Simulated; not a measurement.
# Sr2CuP2O8 (C2/m): probes of nuclei, edges and cores

Aim: for Sr2CuP2O8 (C2/m) in the cell below, make these runs: field gradients and densities at the nuclei; the cell as listed in the source, atoms relaxed.

Method: DFT PBE, scalar-relativistic, plane waves, PAW.

### 1 The system as given

The structure is monoclinic, space group C2/m (No. 12). The conventional cell has a = 11.648 Å, b = 5.134 Å, c = 6.689 Å, α = 90.00°, β = 106.45°, γ = 90.00°. Sr (site symmetry m) has 8 O at 2.49 to 2.79 Å as nearest neighbours. Cu (site symmetry 2/m) is surrounded by 4 O at 1.96 Å. Around P (site symmetry m) lie 4 O at 1.53 to 1.58 Å. O (site symmetry 1) is surrounded by 1 P at 1.58 Å and 1 Cu at 1.96 Å. O (site symmetry m) is surrounded by 1 P at 1.55 Å. O (site symmetry m) has 1 P at 1.53 Å as nearest neighbours.

Structure file:

```cif
data_structure
_symmetry_space_group_name_H-M 'P 1'
_symmetry_Int_Tables_number 1
_cell_length_a 6.3646
_cell_length_b 6.3646
_cell_length_c 6.6894
_cell_angle_alpha 105.021
_cell_angle_beta 105.021
_cell_angle_gamma 47.574
_cell_volume 191.83
loop_
_atom_site_label
_atom_site_type_symbol
_atom_site_fract_x
_atom_site_fract_y
_atom_site_fract_z
_atom_site_occupancy
Sr1 Sr 0.17025 0.17025 0.21712 1
Sr2 Sr 0.82975 0.82975 0.78288 1
Cu1 Cu 0.50000 0.50000 0.50000 1
P1 P 0.85715 0.85715 0.28969 1
P2 P 0.14285 0.14285 0.71031 1
O1 O 0.88535 0.37603 0.56351 1
O2 O 0.62397 0.11465 0.43649 1
O3 O 0.11465 0.62397 0.43649 1
O4 O 0.37603 0.88535 0.56351 1
O5 O 0.72795 0.72795 0.14220 1
O6 O 0.05029 0.05029 0.83328 1
O7 O 0.94971 0.94971 0.16672 1
O8 O 0.27205 0.27205 0.85780 1
```

An earlier run at PBE left this cell at 14.756 Å³/atom and 0.00 GPa (6×6×4 mesh).

### 2 Field gradients and densities at the nuclei

File input.yaml:

```yaml
crystal:
  lattice:
    - [5.8239490062, -2.5670760568, -0.0054530165]
    - [5.8239490062, 2.5670760568, -0.0054530165]
    - [-1.8886221294, 0.0, 6.417210452]
  atoms:
    - { symbol: Sr, position: [0.1702469532, 0.1702469532, 0.2171192092] }
    - { symbol: Sr, position: [0.8297530468, 0.8297530468, 0.7828807908] }
    - { symbol: Cu, position: [0.5, 0.5, 0.5], spin: 0.68 }
    - { symbol: P, position: [0.8571505247, 0.8571505247, 0.2896937782] }
    - { symbol: P, position: [0.1428494753, 0.1428494753, 0.7103062218] }
    - { symbol: O, position: [0.8853545687, 0.3760280826, 0.5635092576] }
    - { symbol: O, position: [0.6239719174, 0.1146454313, 0.4364907424] }
    - { symbol: O, position: [0.1146454313, 0.6239719174, 0.4364907424] }
    - { symbol: O, position: [0.3760280826, 0.8853545687, 0.5635092576] }
    - { symbol: O, position: [0.7279538845, 0.7279538845, 0.1422020196] }
    - { symbol: O, position: [0.0502941623, 0.0502941623, 0.833276152] }
    - { symbol: O, position: [0.9497058377, 0.9497058377, 0.166723848] }
    - { symbol: O, position: [0.2720461155, 0.2720461155, 0.8577979804] }
basis:
  ecutwfc: 420
  ecutrho_ratio: 4
kpoints:
  mp_grid: { grid: [6, 6, 4] }
hamiltonian:
  xc: pbe
scf:
  occupations: { method: gaussian, width: 0.05 }
  lower_state_search: "off"
output:
  forces: true
  stress: true
  eigenvalues: true
  populations: true
  efg:
    contact_densities: true
    quadrupole_moments_barn: { O: -0.02558, Sr: 0.305, Cu: -0.22 }
magnetization:
  spin_polarized: true
checkpoint:
  read: start.run
  write: ck
  compress: false
  write_wavefunctions: false
  write_every: 100000
```

The run starts from a saved state of the same cell, the folder start.run.

Started as:

```sh
$ dft run input.yaml --threads 4 --pin off --max-ram 10240MiB --backend cpu --events-out ev --progress --plain --runs-dir out
```

What it wrote:

```text
Warning: checkpoint.read: spin seed differs: saved f5dd0555b4be…, current d9008cd7832e…; the loaded state replaces the seed-built initial guess (but the starting_ns of a DFT+U solve that opens without the state's occupation matrices), so the run may converge into the producing seed's basin, or, where the symmetry group that follows from this deck's starting moments and starting_ns does not hold the saved magnetisation, lose that magnetisation at its first build. Where atoms have moved since the state was saved, this difference can also decide whether moments are moved with them. A self-consistent run of this deck without the state starts from its starting moments and, under a DFT+U term, its starting_ns
Warning: RAYON_NUM_THREADS=4 ignored (pool sized by the plan → 4); use --threads N
Sr: output.efg is read without spin–orbit coupling, which moves field gradients at and beside such atoms by some per cent and up to a factor of two; PAW files take it under magnetization.noncollinear and magnetization.spin_orbit
Engine: dft, x86_64-unknown-linux-gnu
Pseudopotentials: kind: paw
Pseudopotential: Sr, paw, valence charge 10, recommended cutoff 420 eV (normal), Sr.paw
Pseudopotential: Cu, paw, valence charge 19, recommended cutoff 420 eV (normal), Cu.paw
Pseudopotential: P, paw, valence charge 5, recommended cutoff 420 eV (normal), P.paw
Pseudopotential: O, paw, valence charge 6, recommended cutoff 420 eV (normal), O.paw
Functional definition: PBE
  parameter kappa = 0.804
  parameter beta = 0.06672455060314922
  exchange = pbe_x(kappa = kappa, mu = beta*pi^2/3)
  correlation = pbe_c(beta = beta)
Crystal: 13 atoms, lattice volume = 191.828 Å³
Basis set: ecut = 420 eV, 3757 PW (Γ), exchange–correlation on 90×90×90 points (8 copies of the dense FFT grid, shifted against one another)
Bands: 62, of which v1, the nominal top of the filled ones, is band 49 counted from 1 (48 counted from 0)
Symmetry: 4 space group operations
Space group: C2/m (ITA 12), of the structure as read, at distance tolerance 5.8e-5 Å
Magnetic group: BNS 12.58 (UNI 65), of the structure as read, at distance tolerance 5.8e-5 Å
k-points: 47 of 144
Non-local potential: Sr, projectors of the file, l = 0: 3, l = 1: 2, l = 2: 2
Non-local potential: Cu, projectors of the file, l = 0: 3, l = 1: 2, l = 2: 3, l = 3: 1
Non-local potential: P, projectors of the file, l = 0: 2, l = 1: 2, l = 2: 2
Non-local potential: O, projectors of the file, l = 0: 2, l = 1: 2, l = 2: 1
PAW form: soft (Blöchl's): semilocal exchange-correlation on the pseudo side does not see the compensation charge
PAW one-centre angular grid: Sr, 110 points (default); XC on 64 Gauss nodes
PAW one-centre angular grid: Cu, 590 points (default); XC on 64 Gauss nodes
PAW one-centre angular grid: P, 110 points (default); XC on 64 Gauss nodes
PAW one-centre angular grid: O, 110 points (default); XC on 64 Gauss nodes
Initial density: read from a saved state, or passed on in memory by an earlier SCF of this step, an earlier step, the calling program or the single point that the run made first
Stability of the state it starts from, as read at its close in the collinear treatment: not read negative (Ritz values of 1 − χ₀K, real part plus size of imaginary part, from 1.0 to 1.0, by its mixing steps under the symmetry group of the SCF that read it); its run was given moments
Starting moments: Σ|m| = 0.68 μB on 1 of 13 sites; this step starts from the density that it was given
Initial wavefunctions: pseudopotential atomic-orbital guess
Functional: x = pbe(κ = 0.804, μ = 0.2195149727645171), c = pbe(β = 0.06672455060314922)
iter 1 solved again at ethr=5.12e-7 eV; its pass at ethr=3.10e-3 eV (dr2=4.97e-4 eV) is discarded
SCF iter   1: F=—  HF=-19776.435745 eV  |F-HF|=—  |Δ(HF+E_count)|=         —  Δρ=1.30e-6 (↑1.30e-6 ↓1.16e-6)  dr2=9.25e-9  dr2_m=5.71e-11  M=1.000 μB ∫|m|=1.099 μB  β_m=0.30  ethr=5.12e-7  ⟨swp⟩=4.6  Hψ=54932  notcnv=0
eigensolver tolerance schedule: the retry pair's looser diagonalisation over-reported the residual by 53700.76 of it (diagonalisation noise at an unbounded share of the residual, at the tolerance the schedule requests for it); recorded, not acted on — ethr = c·dr2/N_el stays at c = 1.0e-1
preconditioner: auto → Resta (q_TF=auto, 2.435 Å⁻¹)  ε∞=3.7  [insulator: Δε(μ)=0.531 eV  Ē_g=14.989 eV  σ=0.050 eV  W_gap=1.00  n_scr=40 (ndim 8)  ℏωp=24.7 eV  f_vac=0.144  D(μ)=0.00/eV (n_scr^D=0)  ε∞_Penn≈3.7]
spin=Collinear: Resta preconditioning applied to the charge; magnetization (m = ρ↑ − ρ↓) channel mixes plain (no charge-response kernel on spin).
SCF iter   2: F=—  HF=-19776.435737 eV  |F-HF|=—  |Δ(HF+E_count)|=   8.13e-6  Δρ=6.58e-7 (↑6.58e-7 ↓6.50e-7)  dr2=2.64e-9  dr2_m=7.16e-12  M=1.000 μB ∫|m|=1.099 μB  β_m=0.25  ethr=9.54e-12  ⟨swp⟩=14.0  Hψ=36998  notcnv=0
SCF iter   3: F=-19776.435737 eV  HF=-19776.435737 eV  |F-HF|=8.26e-10  |Δ(HF+E_count)|=  4.73e-10  Δρ=4.24e-7 (↑4.24e-7 ↓3.91e-7)  dr2=1.07e-9  dr2_m=3.78e-12  M=1.000 μB ∫|m|=1.099 μB  ethr=2.72e-12  ⟨swp⟩=1.1  Hψ=12256  notcnv=0
SCF 1 converged in 3 iterations: F = -19776.435737 eV  dr2 = 1.07e-9
SCF converged after 3 iterations
Magnetization: 1.0000 μB (49.0000 up, 48.0000 down)
Absolute magnetization: 1.0866 μB (∫|ρ↑−ρ↓|, with the PAW one-centre terms)
Spin contamination: 0.0011 ħ² per cell (⟨S²⟩ above its minimum at these occupations)
Per-site moments (μB) at R_I (Å): [(0.00010907726029901204, 1.0289409555926037), (0.00010907726029903738, 1.0289409555926043), (0.6216101616487361, 0.808435168198788), (0.0012886867810837244, 0.6311715674549652), (0.0012886867810837164, 0.6311715674549649), (0.06604834412973375, 0.651193992663553), (0.06604834412973368, 0.6511939926635534), (0.06604834412973372, 0.6511939926635534), (0.06604834412973366, 0.651193992663553), (0.017954896070392922, 0.6386445420618174), (0.0011782651025756018, 0.6311715674549649), (0.001178265102575667, 0.6311715674549652), (0.017954896070393005, 0.638644542061817)]
Free energy (F): -19776.435737 eV
Harris-Foulkes:  -19776.435737 eV  (|F-HF|=8.26e-10)
Internal energy: -19776.435737 eV  (E = F + TS)
E sigma→0 (E₀):  -19776.435737 eV
Fermi energy:    5.970373 eV
--- Per-component energies (eV) ---
  E_band       = -910.144274
  E_kinetic    = 2360.641574
  E_local      = -11766.268710  (includes V_loc(G=0)·N_el)
  E_nonlocal   = 1238.800197
  E_hartree    = 4706.324699
  E_xc         = -1156.650568
  E_vxc        = -1323.511638  (∫ρ·V_xc dr)
  E_paw        = -9455.550995  (= ΣΔE_a)
  E_vpaw       = -832.476270  (= ΣTr[D̂ρ^β])
  E_aug_tail   = 0.020253  (compensation charges beyond the density's cutoff)
  E_ewald      = -5703.752188
  E_smearing   = -0.000000  (= −TS)
  E_closure    = 0.000000  (closes the sum)
  Σ components = -19776.435737   (vs F -19776.435737, Δ=0.00e0)
--- Forces (eV/Å), atoms counted from 1 ---
  atom   1  Sr    -0.00209524     0.00000000     0.00252778
  atom   2  Sr     0.00209524    -0.00000000    -0.00252778
  atom   3  Cu     0.00000000     0.00000000     0.00000000
  atom   4  P      0.00145802     0.00000000    -0.00924022
  atom   5  P     -0.00145802     0.00000000     0.00924022
  atom   6  O     -0.00070573    -0.00198522    -0.00002374
  atom   7  O      0.00070573    -0.00198522     0.00002374
  atom   8  O      0.00070573     0.00198522     0.00002374
  atom   9  O     -0.00070573     0.00198522    -0.00002374
  atom  10  O      0.00255371    -0.00000000     0.00196507
  atom  11  O      0.00365686    -0.00000000    -0.00734179
  atom  12  O     -0.00365686     0.00000000     0.00734179
  atom  13  O     -0.00255371     0.00000000    -0.00196507
  max |Σ_I F_I| component: 8.67e-19 eV/Å
--- Stress (GPa, compression-positive) ---
       -0.002232       0.000000       0.002197
        0.000000       0.000533      -0.000000
        0.002190      -0.000000       0.001326
  P = ⅓ Tr σ = -0.0001 GPa (-0.001 kbar)
--- PAW observables at the nuclei: V_zz in 10²¹ V/m², potentials from the cell's mean, atoms counted from 1 ---
  atom   1  Sr V_zz =    -4.926375   η = 0.3095   by run symmetry: allowed   C_q = -36.3314 MHz
            electrostatic potential = -5507.485253 V   contact ρ = 401061.349244 e/Å³   contact ρ_s (e/Å³): all electrons -0.026753, valence -0.026693
  atom   2  Sr V_zz =    -4.926375   η = 0.3095   by run symmetry: allowed   C_q = -36.3314 MHz
            electrostatic potential = -5507.485253 V   contact ρ = 401061.349244 e/Å³   contact ρ_s (e/Å³): all electrons -0.026753, valence -0.026693
  atom   3  Cu V_zz =    -6.429687   η = 0.0468   by run symmetry: allowed   C_q = +34.2032 MHz
            electrostatic potential = -3751.961654 V   contact ρ = 147548.306274 e/Å³   contact ρ_s (e/Å³): all electrons -1.688743, valence +0.371569
  atom   4  P  V_zz =    -1.950217   η = 0.8959   by run symmetry: allowed
            electrostatic potential = -1489.982007 V   contact ρ = 16008.480615 e/Å³   contact ρ_s (e/Å³): all electrons +0.011184, valence +0.010166
  atom   5  P  V_zz =    -1.950217   η = 0.8959   by run symmetry: allowed
            electrostatic potential = -1489.982007 V   contact ρ = 16008.480615 e/Å³   contact ρ_s (e/Å³): all electrons +0.011184, valence +0.010166
  atom   6  O  V_zz =    +8.863256   η = 0.5786   by run symmetry: allowed   C_q = -5.4821 MHz
            electrostatic potential = -620.958378 V   contact ρ = 2156.561209 e/Å³   contact ρ_s (e/Å³): all electrons +0.500578, valence +0.607493
  atom   7  O  V_zz =    +8.863256   η = 0.5786   by run symmetry: allowed   C_q = -5.4821 MHz
            electrostatic potential = -620.958378 V   contact ρ = 2156.561209 e/Å³   contact ρ_s (e/Å³): all electrons +0.500578, valence +0.607493
  atom   8  O  V_zz =    +8.863256   η = 0.5786   by run symmetry: allowed   C_q = -5.4821 MHz
            electrostatic potential = -620.958378 V   contact ρ = 2156.561209 e/Å³   contact ρ_s (e/Å³): all electrons +0.500578, valence +0.607493
  atom   9  O  V_zz =    +8.863256   η = 0.5786   by run symmetry: allowed   C_q = -5.4821 MHz
            electrostatic potential = -620.958378 V   contact ρ = 2156.561209 e/Å³   contact ρ_s (e/Å³): all electrons +0.500578, valence +0.607493
  atom  10  O  V_zz =    +7.508390   η = 0.0833   by run symmetry: allowed   C_q = -4.6441 MHz
            electrostatic potential = -621.624086 V   contact ρ = 2157.252031 e/Å³   contact ρ_s (e/Å³): all electrons +0.021664, valence +0.055096
  atom  11  O  V_zz =    +8.026706   η = 0.0067   by run symmetry: allowed   C_q = -4.9647 MHz
            electrostatic potential = -621.647299 V   contact ρ = 2156.686137 e/Å³   contact ρ_s (e/Å³): all electrons -0.008602, valence -0.006204
  atom  12  O  V_zz =    +8.026706   η = 0.0067   by run symmetry: allowed   C_q = -4.9647 MHz
            electrostatic potential = -621.647299 V   contact ρ = 2156.686137 e/Å³   contact ρ_s (e/Å³): all electrons -0.008602, valence -0.006204
  atom  13  O  V_zz =    +7.508390   η = 0.0833   by run symmetry: allowed   C_q = -4.6441 MHz
            electrostatic potential = -621.624086 V   contact ρ = 2157.252031 e/Å³   contact ρ_s (e/Å³): all electrons +0.021664, valence +0.055096
--- Band table (eV; the first three rows and the last of 94) ---
  k-point 0 ↑: bands = ["-106.9882", "-64.6819", "-64.6676", "-63.6830", "-27.4127", "-27.3993", "-15.3557", "-15.1334", "-13.0430", "-12.8791", "-12.8779", "-12.8615", "-12.5575", "-12.3710", "-9.4652", "-9.4227", "-9.4148", "-9.4062", "-9.2607", "-9.1831", "-3.1336", "-2.5735", "-0.7128", "-0.5720", "-0.0656", "-0.0104", "0.2195", "0.7436", "1.0415", "1.5489", "1.6660", "1.9585", "2.0246", "2.4244", "2.7028", "3.1492", "3.2862", "3.4324", "3.4487", "3.5361", "3.6312", "3.9004", "3.9384", "4.0911", "4.2528", "4.2570", "4.3163", "4.6248", "5.5035", "9.3599", "11.2465", "12.1076", "12.7370", "12.8085", "12.9476", "13.1553", "13.2029", "13.3793", "13.5848", "13.6875", "13.9042", "13.9577"]
  k-point 1 ↑: bands = ["-106.9882", "-64.6819", "-64.6676", "-63.6830", "-27.4109", "-27.4010", "-15.3632", "-15.1561", "-13.0066", "-12.8778", "-12.8621", "-12.8453", "-12.5269", "-12.3931", "-9.4706", "-9.4357", "-9.4121", "-9.3857", "-9.3247", "-9.2010", "-3.0871", "-2.6387", "-0.5752", "-0.5458", "-0.1347", "-0.0589", "0.1871", "0.6973", "1.0732", "1.6221", "1.8061", "1.9869", "2.0448", "2.4786", "2.7761", "3.0337", "3.1990", "3.2650", "3.4596", "3.5673", "3.6390", "3.7562", "3.9105", "4.1432", "4.1862", "4.2618", "4.3159", "4.7064", "5.5049", "9.7359", "11.0738", "12.1283", "12.5764", "12.8961", "13.0040", "13.1271", "13.1359", "13.3480", "13.4157", "13.5321", "13.6898", "14.1134"]
  k-point 2 ↑: bands = ["-106.9882", "-64.6819", "-64.6676", "-63.6830", "-27.4080", "-27.4038", "-15.3705", "-15.1781", "-12.9745", "-12.8763", "-12.8628", "-12.8088", "-12.4690", "-12.4419", "-9.4755", "-9.4285", "-9.4098", "-9.3974", "-9.3686", "-9.2278", "-3.0251", "-2.7171", "-0.5176", "-0.3227", "-0.2955", "-0.1262", "0.1541", "0.6496", "1.1047", "1.7633", "1.8981", "2.0167", "2.0665", "2.6323", "2.7419", "2.9266", "3.0333", "3.1590", "3.4663", "3.5796", "3.6375", "3.6625", "3.9222", "4.0736", "4.1681", "4.2887", "4.3318", "4.7593", "5.5081", "10.5039", "10.5207", "12.2112", "12.3316", "12.8881", "13.0529", "13.1629", "13.1712", "13.2385", "13.2740", "13.4425", "13.6472", "13.8477"]
  k-point 46 ↓: bands = ["-106.1498", "-63.6166", "-63.6033", "-63.3780", "-27.4094", "-27.4019", "-15.3073", "-15.1687", "-12.8372", "-12.8305", "-12.7756", "-12.6455", "-12.4097", "-12.3646", "-9.4823", "-9.4709", "-9.3978", "-9.3936", "-9.3530", "-9.3396", "-2.9483", "-2.5032", "-0.3514", "-0.2584", "-0.2173", "0.1315", "0.2858", "0.6152", "1.8202", "1.8208", "1.8372", "1.9049", "2.2183", "2.2348", "2.7561", "2.8514", "3.3453", "3.3838", "3.6760", "3.7617", "3.9983", "4.0408", "4.0900", "4.2337", "4.3257", "4.4726", "4.6376", "4.6939", "6.8281", "10.6782", "10.7889", "11.9868", "12.5315", "12.7982", "12.8639", "12.9287", "13.0149", "13.2293", "13.5160", "13.6660", "13.8746", "13.9290"]
--- Löwdin populations: 13 sites ---
  site symbol       q [e]    m [muB]
     0     Sr      8.2550    -0.0004
     1     Sr      8.2550    -0.0004
     2     Cu     17.8579     0.5545
     3      P      2.9346    -0.0006
     4      P      2.9346    -0.0006
     5      O      6.9172     0.0958
     6      O      6.9172     0.0958
     7      O      6.9172     0.0958
     8      O      6.9172     0.0958
     9      O      6.9497     0.0247
    10      O      6.9653     0.0018
    11      O      6.9653     0.0018
    12      O      6.9497     0.0247
  spilling = 0.013031 (of n_electrons = 97.000000)
```

Run time: 16 s. Hardware: 4 threads of Intel Xeon Platinum 8375C at 2.90GHz (Ice Lake), shared host; peak memory 1.2 GiB.

Result: volume 14.756 Å³/atom, pressure 0.00 GPa, mesh gap 0.53 eV, moments in the atoms' spheres Cu 0.62; O 0.07 μB.

```
site  Vzz (10²¹ V/m²)     η  isotope  CQ (MHz)
 Sr1           -4.926  0.31     87Sr    -36.33
 Sr2           -4.926  0.31     87Sr    -36.33
 Cu3           -6.430  0.05     63Cu     34.20
  P4           -1.950  0.90        -         -
  P5           -1.950  0.90        -         -
  O6            8.863  0.58      17O     -5.48
  O7            8.863  0.58      17O     -5.48
  O8            8.863  0.58      17O     -5.48
  O9            8.863  0.58      17O     -5.48
 O10            7.508  0.08      17O     -4.64
 O11            8.027  0.01      17O     -4.96
 O12            8.027  0.01      17O     -4.96
 O13            7.508  0.08      17O     -4.64
```

[end of part 1 of 2]
